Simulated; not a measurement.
# BC5: one candidate of a structure search, part 4 of 4

The task: take a trial cell of BC5 to zero force and stress.

DFT PBE, scalar-relativistic, plane waves, PAW. Earlier steps stand in the parts before.

### 7 Relaxation on the finer mesh

The end of the coarse run is made exact in the group found at a tolerance of 0.06 Å and reduced to its primitive cell.

File input.yaml:

```yaml
crystal:
  lattice:
    - [0.0, 2.9397536205, 2.9397536205]
    - [2.9397536205, 0.0, 2.9397536205]
    - [2.9397536205, 2.9397536205, 0.0]
  atoms:
    - { symbol: B, position: [0.0, 0.0, 0.0] }
    - { symbol: C, position: [0.25, 0.25, 0.25] }
    - { symbol: C, position: [0.5942715669, 0.5942715669, 0.5942715669] }
    - { symbol: C, position: [0.2171852992, 0.5942715669, 0.5942715669] }
    - { symbol: C, position: [0.5942715669, 0.2171852992, 0.5942715669] }
    - { symbol: C, position: [0.5942715669, 0.5942715669, 0.2171852992] }
basis:
  ecutwfc: 420
kpoints:
  mp_grid: { grid: [12, 12, 12] }
hamiltonian:
  xc: pbe
scf:
  occupations: { method: gaussian, width: 0.1 }
output:
  forces: true
  stress: true
  eigenvalues: true
relax:
  adjacent_minimum: "off"
  f_tol: 0.01
  max_steps: 80
  cell: { stress_tol: 0.05 }
```

On the command line:

```console
$ dft run input.yaml --threads 1 --pin off --max-ram 2560MiB --backend cpu --events-out ev --progress --plain --runs-dir out
```

Log:

```text
Warning: RAYON_NUM_THREADS=1 ignored (pool sized by the plan → 1); use --threads N
Engine: dft, aarch64-unknown-linux-gnu
Pseudopotentials: kind: paw
Pseudopotential: B, paw, valence charge 3, recommended cutoff 420 eV (normal), B.paw
Pseudopotential: C, paw, valence charge 4, recommended cutoff 420 eV (normal), C.paw
Functional definition: PBE
  parameter kappa = 0.804
  parameter beta = 0.06672455060314922
  exchange = pbe_x(kappa = kappa, mu = beta*pi^2/3)
  correlation = pbe_c(beta = beta)
Crystal: 6 atoms, lattice volume = 50.812 Å³
Basis set: ecut = 420 eV, 965 PW (Γ), exchange–correlation on 60×60×60 points (8 copies of the dense FFT grid, shifted against one another)
Bands: 18, of which v1, the nominal top of the filled ones, is band 12 counted from 1 (11 counted from 0)
Symmetry: 24 space group operations
Space group: F-43m (ITA 216), of the structure as read, at distance tolerance 3.7e-5 Å
k-points: 72 of 1728 (time reversal used)
Non-local potential: B, projectors of the file, l = 0: 2, l = 1: 2, l = 2: 1
Non-local potential: C, projectors of the file, l = 0: 2, l = 1: 2, l = 2: 1
PAW form: soft (Blöchl's): semilocal exchange-correlation on the pseudo side does not see the compensation charge
PAW one-centre angular grid: B, 110 points (default); XC on 64 Gauss nodes
PAW one-centre angular grid: C, 110 points (default); XC on 64 Gauss nodes
Initial density: superposition of atomic densities (neutral atoms: chi_scale 0, normalization atom), corrected by the library's trained network
Initial wavefunctions: pseudopotential atomic-orbital guess
Functional: x = pbe(κ = 0.804, μ = 0.2195149727645171), c = pbe(β = 0.06672455060314922)
SCF iter   1: F=—  HF=-1387.306895 eV  |F-HF|=—  |Δ(HF+E_count)|=         —  Δρ=2.26e-2  dr2=4.73e-1  ethr=1.77e-3  ⟨swp⟩=5.6  Hψ=6220  notcnv=0
preconditioner: auto → Kerker (q_TF=auto, 2.391 Å⁻¹)  [metal: Δε(μ)=0.029 eV  Ē_g=9.385 eV  σ=0.100 eV  W_gap=0.16  n_scr=14 (ndim 8)  ℏωp=25.0 eV  f_vac=0.000  D(μ)=2.64/eV (n_scr^D=26)]
SCF iter   2: F=—  HF=-1387.268746 eV  |F-HF|=—  |Δ(HF+E_count)|=   3.81e-2  Δρ=1.27e-2  dr2=1.49e-1  ethr=1.77e-3  ⟨swp⟩=1.0  Hψ=1872  notcnv=0
SCF iter   3: F=—  HF=-1387.251123 eV  |F-HF|=—  |Δ(HF+E_count)|=   1.76e-2  Δρ=1.04e-3  dr2=3.70e-4  ethr=6.47e-4  ⟨swp⟩=2.0  Hψ=1450  notcnv=0
SCF iter   4: F=—  HF=-1387.251029 eV  |F-HF|=—  |Δ(HF+E_count)|=   9.45e-5  Δρ=3.08e-4  dr2=3.64e-5  ethr=1.61e-6  ⟨swp⟩=2.3  Hψ=1931  notcnv=0
SCF iter   5: F=—  HF=-1387.251038 eV  |F-HF|=—  |Δ(HF+E_count)|=   8.94e-6  Δρ=5.67e-5  dr2=1.75e-6  ethr=1.58e-7  ⟨swp⟩=2.5  Hψ=2166  notcnv=0  defer=44
SCF iter   6: F=—  HF=-1387.251038 eV  |F-HF|=—  |Δ(HF+E_count)|=   7.65e-8  Δρ=2.00e-5  dr2=2.95e-7  ethr=4.35e-10  ⟨swp⟩=7.9  Hψ=5927  notcnv=0
SCF iter   7: F=-1387.251038 eV  HF=-1387.251038 eV  |F-HF|=1.39e-9  |Δ(HF+E_count)|=   3.29e-8  Δρ=2.80e-6  dr2=4.62e-9  ethr=4.35e-10  ⟨swp⟩=4.0  Hψ=3480  notcnv=0
SCF 1 converged in 7 iterations: F = -1387.251038 eV  dr2 = 4.62e-9
relax step   1: F+E_penalty+E_count = -1387.25103771 eV  Δ(F+E_penalty+E_count) = +0.000e0 eV  max|allowed force component| = 7.005e-2 eV/Å  Δτ_max = 0.0000 Å  P = -0.039 GPa  Ω = 50.812 Å³  (7 SCF iters, dr2 threshold 1.00e-7 eV, accepted)
Crystal: 6 atoms, lattice volume = 50.551 Å³
Initial density: handed on by an earlier stage of this run
Initial wavefunctions: those handed on with the density
iter 1 solved again at ethr=4.90e-7 eV; its pass at ethr=3.10e-3 eV (dr2=1.13e-4 eV) is discarded
SCF iter   1: F=—  HF=-1387.252574 eV  |F-HF|=—  |Δ(HF+E_count)|=         —  Δρ=4.36e-4  dr2=1.27e-4  ethr=4.90e-7  ⟨swp⟩=2.8  Hψ=8015  notcnv=0
preconditioner: auto → Kerker (q_TF=auto, 2.393 Å⁻¹)  [metal: Δε(μ)=0.038 eV  Ē_g=9.318 eV  σ=0.100 eV  W_gap=0.20  n_scr=14 (ndim 8)  ℏωp=25.0 eV  f_vac=0.000  D(μ)=2.66/eV (n_scr^D=26)]
SCF iter   2: F=—  HF=-1387.252562 eV  |F-HF|=—  |Δ(HF+E_count)|=   1.16e-5  Δρ=2.57e-4  dr2=4.55e-5  ethr=4.90e-7  ⟨swp⟩=1.0  Hψ=1296  notcnv=0
iter 3 did not close the SCF: its close was put off for the readings that it lacked (scf_convergence_deferred on its scf_iter line)
SCF iter   3: F=-1387.252554 eV  HF=-1387.252554 eV  |F-HF|=1.84e-8  |Δ(HF+E_count)|=   7.50e-6  Δρ=1.75e-5  dr2=1.04e-7  ethr=1.98e-7  ⟨swp⟩=1.0  Hψ=1309  notcnv=0
iter 4 did not close the SCF: its close was put off for the readings that it lacked (scf_convergence_deferred on its scf_iter line)
SCF iter   4: F=-1387.252554 eV  HF=-1387.252554 eV  |F-HF|=5.13e-9  |Δ(HF+E_count)|=   1.94e-8  Δρ=5.74e-6  dr2=1.87e-8  ethr=4.54e-10  ⟨swp⟩=2.1  Hψ=2066  notcnv=0
iter 5 did not close the SCF: its close was put off for the readings that it lacked (scf_convergence_deferred on its scf_iter line)
SCF iter   5: F=-1387.252555 eV  HF=-1387.252555 eV  |F-HF|=7.96e-12  |Δ(HF+E_count)|=  6.26e-10  Δρ=1.61e-6  dr2=7.71e-10  ethr=8.15e-11  ⟨swp⟩=2.7  Hψ=2161  notcnv=0
SCF iter   6: F=-1387.252555 eV  HF=-1387.252555 eV  |F-HF|=5.91e-12  |Δ(HF+E_count)|=  1.60e-10  Δρ=2.47e-7  dr2=3.60e-11  ethr=3.35e-12  ⟨swp⟩=1.0  Hψ=3707  notcnv=0
SCF 2 converged in 6 iterations: F = -1387.252555 eV  dr2 = 3.60e-11
relax step   2: F+E_penalty+E_count = -1387.25255450 eV  Δ(F+E_penalty+E_count) = -1.517e-3 eV  max|allowed force component| = 5.031e-2 eV/Å  Δτ_max = 0.0023 Å  P = +0.255 GPa  Ω = 50.551 Å³  energy of the carried Pulay correction = +7.146e-4 eV  (6 SCF iters, dr2 threshold 3.07e-7 eV, accepted)
Crystal: 6 atoms, lattice volume = 50.483 Å³
iter 1 solved again at ethr=2.71e-6 eV; its pass at ethr=3.10e-3 eV (dr2=6.23e-4 eV) is discarded
SCF iter   1: F=—  HF=-1387.253216 eV  |F-HF|=—  |Δ(HF+E_count)|=         —  Δρ=8.55e-4  dr2=6.66e-4  ethr=2.71e-6  ⟨swp⟩=1.1  Hψ=6980  notcnv=0
preconditioner: auto → Kerker (q_TF=auto, 2.393 Å⁻¹)  [metal: Δε(μ)=0.008 eV  Ē_g=9.322 eV  σ=0.100 eV  W_gap=0.04  n_scr=14 (ndim 8)  ℏωp=25.1 eV  f_vac=0.000  D(μ)=2.67/eV (n_scr^D=26)]
SCF iter   2: F=—  HF=-1387.253139 eV  |F-HF|=—  |Δ(HF+E_count)|=   7.69e-5  Δρ=4.96e-4  dr2=2.30e-4  ethr=2.71e-6  ⟨swp⟩=1.0  Hψ=1296  notcnv=0
SCF iter   3: F=—  HF=-1387.253092 eV  |F-HF|=—  |Δ(HF+E_count)|=   4.63e-5  Δρ=4.84e-5  dr2=1.71e-6  ethr=9.99e-7  ⟨swp⟩=2.0  Hψ=1952  notcnv=0
SCF iter   4: F=—  HF=-1387.253090 eV  |F-HF|=—  |Δ(HF+E_count)|=   2.73e-6  Δρ=1.28e-5  dr2=5.09e-8  ethr=7.42e-9  ⟨swp⟩=2.7  Hψ=2161  notcnv=0
iter 5 did not close the SCF: its close was put off for the readings that it lacked (scf_convergence_deferred on its scf_iter line)
SCF iter   5: F=-1387.253090 eV  HF=-1387.253090 eV  |F-HF|=3.64e-9  |Δ(HF+E_count)|=   9.23e-9  Δρ=2.67e-6  dr2=5.80e-9  ethr=2.21e-10  ⟨swp⟩=2.1  Hψ=2134  notcnv=0
SCF iter   6: F=-1387.253090 eV  HF=-1387.253090 eV  |F-HF|=2.34e-11  |Δ(HF+E_count)|=   1.31e-9  Δρ=7.73e-7  dr2=3.07e-10  ethr=2.52e-11  ⟨swp⟩=1.3  Hψ=3761  notcnv=0
SCF 3 converged in 6 iterations: F = -1387.253090 eV  dr2 = 3.07e-10
relax step   3: F+E_penalty+E_count = -1387.25308962 eV  Δ(F+E_penalty+E_count) = -5.351e-4 eV  max|allowed force component| = 1.070e-2 eV/Å  Δτ_max = 0.0020 Å  P = +0.103 GPa  Ω = 50.483 Å³  energy of the carried Pulay correction = +9.029e-4 eV  (6 SCF iters, dr2 threshold 1.63e-7 eV, accepted)
Crystal: 6 atoms, lattice volume = 50.502 Å³
iter 1 solved again at ethr=2.29e-7 eV; its pass at ethr=3.10e-3 eV (dr2=5.27e-5 eV) is discarded
SCF iter   1: F=—  HF=-1387.253064 eV  |F-HF|=—  |Δ(HF+E_count)|=         —  Δρ=2.39e-4  dr2=5.50e-5  ethr=2.29e-7  ⟨swp⟩=1.0  Hψ=6992  notcnv=0
SCF iter   2: F=—  HF=-1387.253058 eV  |F-HF|=—  |Δ(HF+E_count)|=   5.70e-6  Δρ=1.37e-4  dr2=1.87e-5  ethr=2.29e-7  ⟨swp⟩=1.0  Hψ=1296  notcnv=0
SCF iter   3: F=—  HF=-1387.253055 eV  |F-HF|=—  |Δ(HF+E_count)|=   3.86e-6  Δρ=1.43e-5  dr2=1.58e-7  ethr=8.14e-8  ⟨swp⟩=2.0  Hψ=1957  notcnv=0
iter 4 did not close the SCF: its close was put off for the readings that it lacked (scf_convergence_deferred on its scf_iter line)
SCF iter   4: F=-1387.253055 eV  HF=-1387.253055 eV  |F-HF|=4.36e-10  |Δ(HF+E_count)|=   2.69e-9  Δρ=3.72e-6  dr2=4.32e-9  ethr=6.88e-10  ⟨swp⟩=2.7  Hψ=2166  notcnv=0
iter 5 did not close the SCF: its close was put off for the readings that it lacked (scf_convergence_deferred on its scf_iter line)
SCF iter   5: F=-1387.253055 eV  HF=-1387.253055 eV  |F-HF|=3.51e-10  |Δ(HF+E_count)|=  3.56e-10  Δρ=8.49e-7  dr2=5.49e-10  ethr=1.88e-11  ⟨swp⟩=2.8  Hψ=2257  notcnv=0
SCF iter   6: F=-1387.253055 eV  HF=-1387.253055 eV  |F-HF|=6.82e-12  |Δ(HF+E_count)|=  1.26e-10  Δρ=2.18e-7  dr2=3.00e-11  ethr=2.39e-12  ⟨swp⟩=1.0  Hψ=3703  notcnv=0
SCF 4 converged in 6 iterations: F = -1387.253055 eV  dr2 = 3.00e-11
relax step   4: F+E_penalty+E_count = -1387.25305452 eV  Δ(F+E_penalty+E_count) = +3.510e-5 eV  max|allowed force component| = 9.653e-5 eV/Å  Δτ_max = 0.0003 Å  P = -0.000 GPa  Ω = 50.502 Å³  energy of the carried Pulay correction = +8.499e-4 eV  (6 SCF iters, dr2 threshold 2.65e-8 eV, accepted)
Initial wavefunctions: pseudopotential atomic-orbital guess (no wavefunctions were taken with the density)
iter 1 solved again at ethr=6.46e-8 eV; its pass at ethr=3.10e-3 eV (dr2=1.49e-5 eV) is discarded
SCF iter   1: F=—  HF=-1387.252086 eV  |F-HF|=—  |Δ(HF+E_count)|=         —  Δρ=3.37e-5  dr2=9.59e-8  ethr=6.46e-8  ⟨swp⟩=3.2  Hψ=9695  notcnv=0
preconditioner: auto → Kerker (q_TF=auto, 2.393 Å⁻¹)  [metal: Δε(μ)=0.007 eV  Ē_g=9.324 eV  σ=0.100 eV  W_gap=0.04  n_scr=14 (ndim 8)  ℏωp=25.1 eV  f_vac=0.000  D(μ)=2.67/eV (n_scr^D=26)]
SCF iter   2: F=—  HF=-1387.252088 eV  |F-HF|=—  |Δ(HF+E_count)|=   1.46e-6  Δρ=1.81e-5  dr2=2.45e-8  ethr=4.17e-10  ⟨swp⟩=2.4  Hψ=2015  notcnv=0
SCF iter   3: F=—  HF=-1387.252088 eV  |F-HF|=—  |Δ(HF+E_count)|=   5.90e-8  Δρ=9.71e-7  dr2=1.22e-10  ethr=1.07e-10  ⟨swp⟩=2.0  Hψ=2075  notcnv=0
iter 4 did not close the SCF: its close was put off for the readings that it lacked (scf_convergence_deferred on its scf_iter line)
SCF iter   4: F=-1387.252088 eV  HF=-1387.252088 eV  |F-HF|=2.27e-12  |Δ(HF+E_count)|=  1.94e-10  Δρ=1.74e-7  dr2=8.79e-12  ethr=1.00e-12  ⟨swp⟩=2.3  Hψ=2052  notcnv=0
iter 5 did not close the SCF: its close was put off for the readings that it lacked (scf_convergence_deferred on its scf_iter line)
SCF iter   5: F=-1387.252088 eV  HF=-1387.252088 eV  |F-HF|=2.27e-13  |Δ(HF+E_count)|=  2.27e-12  Δρ=3.26e-8  dr2=6.38e-13  ethr=1.00e-12  ⟨swp⟩=1.0  Hψ=1296  notcnv=0
iter 6 did not close the SCF: its close was put off for the readings that it lacked (scf_convergence_deferred on its scf_iter line)
SCF iter   6: F=-1387.252088 eV  HF=-1387.252088 eV  |F-HF|=4.55e-13  |Δ(HF+E_count)|=  4.55e-13  Δρ=9.76e-9  dr2=6.98e-14  ethr=1.00e-12  ⟨swp⟩=1.0  Hψ=1296  notcnv=0
iter 7 did not close the SCF: its close was put off for the readings that it lacked (scf_convergence_deferred on its scf_iter line)
SCF iter   7: F=-1387.252088 eV  HF=-1387.252088 eV  |F-HF|=0.00e0  |Δ(HF+E_count)|=  2.27e-13  Δρ=2.45e-9  dr2=4.12e-15  ethr=1.00e-12  ⟨swp⟩=1.0  Hψ=1296  notcnv=0
SCF iter   8: F=-1387.252088 eV  HF=-1387.252088 eV  |F-HF|=4.55e-13  |Δ(HF+E_count)|=  2.27e-13  Δρ=2.84e-10  dr2=2.06e-17  ethr=1.00e-12  ⟨swp⟩=1.1  Hψ=2885  notcnv=0
SCF 5 converged in 8 iterations: F = -1387.252088 eV  dr2 = 2.06e-17
relax step   5: F+E_penalty+E_count = -1387.25208775 eV  Δ(F+E_penalty+E_count) = +9.668e-4 eV  max|allowed force component| = 5.050e-5 eV/Å  Δτ_max = 0.0000 Å  P = -0.023 GPa  Ω = 50.502 Å³  stress off target by 2.28e-2 GPa  SCF on the basis re-selected at this cell (its energy is not comparable with the rows above)  (8 SCF iters)
basis re-selected at this cell: Δ(F+E_penalty+E_count) = +9.668e-4 eV, ΔP = -0.023 GPa vs the last step (what re-selecting the basis moved, of the pressure what is left beyond the Pulay correction that the steps carried, after the strain that the cell walked since its last selection, with what the two solves' SCF thresholds leave and, on support functions, any second-order correction that the steps lacked; it is no measure of the basis error at this ecutwfc). This SCF's stress stands 2.28e-2 GPa from its target on what of the cell is left free (relax.cell.stress_tol is 5.00e-2 GPa) and its largest allowed force component is 5.05e-5 eV/Å (relax.f_tol is 1.00e-2 eV/Å): within both
SCF converged after 8 iterations
Free energy (F): -1387.252088 eV
Harris-Foulkes:  -1387.252088 eV  (|F-HF|=4.55e-13)
Internal energy: -1387.238744 eV  (E = F + TS)
E sigma→0 (E₀):  -1387.245416 eV
Entropy (-TS):   -0.013344 eV (-2.224 meV/atom)
Fermi energy:    7.693438 eV
--- Per-component energies (eV) ---
  E_band       = 20.040688
  E_kinetic    = 444.476281
  E_local      = -471.308141  (includes V_loc(G=0)·N_el)
  E_nonlocal   = 156.343727
  E_hartree    = 118.953135
  E_xc         = -260.757708
  E_vxc        = -320.515916  (∫ρ·V_xc dr)
  E_paw        = -567.409639  (= ΣΔE_a)
  E_vpaw       = -26.861551  (= ΣTr[D̂ρ^β])
  E_aug_tail   = 0.000019  (compensation charges beyond the density's cutoff)
  E_ewald      = -807.536417
  E_smearing   = -0.013344  (= −TS)
  E_closure    = -0.000000  (closes the sum)
  Σ components = -1387.252088   (vs F -1387.252088, Δ=0.00e0)
--- Forces (eV/Å), atoms counted from 1 ---
  atom   1  B     -0.00000000    -0.00000000    -0.00000000
  atom   2  C     -0.00000000    -0.00000000    -0.00000000
  atom   3  C     -0.00005050    -0.00005050    -0.00005050
  atom   4  C     -0.00005050     0.00005050     0.00005050
  atom   5  C      0.00005050    -0.00005050     0.00005050
  atom   6  C      0.00005050     0.00005050    -0.00005050
  max |Σ_I F_I| component: 5.85e-16 eV/Å
--- Stress (GPa, compression-positive) ---
       -0.022835      -0.000000       0.000000
        0.000000      -0.022835       0.000000
       -0.000000       0.000000      -0.022835
  P = ⅓ Tr σ = -0.0228 GPa (-0.228 kbar)
--- Band table (eV; the first three rows and the last of 72) ---
  k-point 0: bands = ["-12.9041", "-3.4600", "-0.9990", "-0.9990", "-0.9990", "2.0968", "3.8978", "3.8978", "3.8978", "5.4895", "5.4895", "7.0871", "7.5379", "7.5379", "7.5379", "11.8724", "11.8724", "11.8724"]
  k-point 1: bands = ["-12.8817", "-3.6139", "-1.0258", "-1.0258", "-0.9045", "1.8600", "3.9723", "3.9723", "4.3182", "5.2778", "5.2778", "6.5796", "7.8554", "7.8554", "8.1349", "11.7172", "11.8476", "11.8476"]
  k-point 2: bands = ["-12.8193", "-3.9744", "-1.0945", "-1.0945", "-0.8066", "1.6717", "4.0361", "4.0361", "4.9634", "5.0649", "5.0649", "6.2423", "8.4890", "8.4890", "8.7700", "11.4298", "11.7753", "11.7753"]
  k-point 71: bands = ["-12.4217", "-4.6440", "-3.1536", "-2.7847", "1.5611", "2.1173", "2.3254", "3.3921", "6.2747", "7.4498", "7.5742", "7.8083", "8.7149", "9.2114", "9.7054", "10.5253", "12.0225", "12.3299"]
--- Relaxed structure (4 steps of the walk, 4 accepted, 1 SCFs on fresh bases) ---
  F+E_penalty+E_count = -1387.25208775 eV   max|allowed force component| = 5.050e-5 eV/Å   (the final SCF, on the basis selected at the relaxed cell)
  cell:  # Å, volume = 50.5021 Å³
    - [1.6886381377768037e-33, 2.9337727436182304, 2.9337727436182304]
    - [2.9337727436182304, 5.553955515856193e-33, 2.9337727436182304]
    - [2.9337727436182304, 2.9337727436182304, 3.0516501565763738e-33]
  atoms:
    - { symbol: B, position: [3.351647345252136e-17, 3.355489086461774e-17, 3.3551817471650044e-17] }
    - { symbol: C, position: [0.25000000000000006, 0.25000000000000006, 0.25000000000000006] }
    - { symbol: C, position: [0.5947303511383252, 0.5947303511383252, 0.5947303511383252] }
    - { symbol: C, position: [0.21580894658502514, 0.5947303511383252, 0.5947303511383253] }
    - { symbol: C, position: [0.5947303511383252, 0.21580894658502514, 0.5947303511383253] }
    - { symbol: C, position: [0.5947303511383252, 0.5947303511383252, 0.21580894658502514] }
```

Run time: 28 s. Hardware: 1 thread of Arm Neoverse V2, shared host; peak memory 0.36 GiB.

The steps of the relaxation:

| step | E - E(step 1) (eV/cell) | largest force component (eV/Å) | pressure (GPa) | volume (Å³) |
| --- | --- | --- | --- | --- |
| 1 | 0.0000 | 0.0701 | -0.04 | 50.81 |
| 2 | -0.0015 | 0.0503 | 0.26 | 50.55 |
| 3 | -0.0021 | 0.0107 | 0.10 | 50.48 |
| 4 | -0.0020 | 0.0001 | 0.00 | 50.50 |
| 5 | -0.0010 | 0.0001 | -0.02 | 50.50 |

Step 1 is the start. Step 5 repeats the geometry before it on a plane-wave basis chosen anew for that cell, so its energy need not be comparable with the rows above.

Lengths and angles in the start's conventional setting:

|  | before | after | change |
| --- | --- | --- | --- |
| a (Å) | 5.880 | 5.868 | -0.2 % |
| b (Å) | 5.880 | 5.868 | -0.2 % |
| c (Å) | 5.880 | 5.868 | -0.2 % |
| volume (Å³/atom) | 8.47 | 8.42 | -0.6 % |
| shortest distance (Å) | 1.568 | 1.572 | +0.3 % |
| space group (0.01 Å) | F-43m | F-43m | same |

The run keeps the 24 symmetry operations of the start, so it could not have lowered the symmetry.

### 8 Results

What follows sums up all 4 parts. Changes of volume or cell count from the first structure of part 1.

| quantity | value |
| --- | --- |
| symmetry at the end (tolerance 0.05 Å) | space group F-43m (No. 216) |
| conventional cell | a = 5.868 Å, b = 5.868 Å, c = 5.868 Å, α = 90.00°, β = 90.00°, γ = 90.00° |
| volume | 8.42 Å³/atom |
| energy over the elements | +3.90 eV/atom |
| gap on the mesh | none (metal) |

The space group F-43m (No. 216) is kept, and the volume per atom shrinks by 32.7 % from the first guess. The formation energy is positive, so the separate elements lie lower. No finished test with a distortion of lower symmetry is shown, so the end may be a saddle point. Other magnetic orders were not searched.
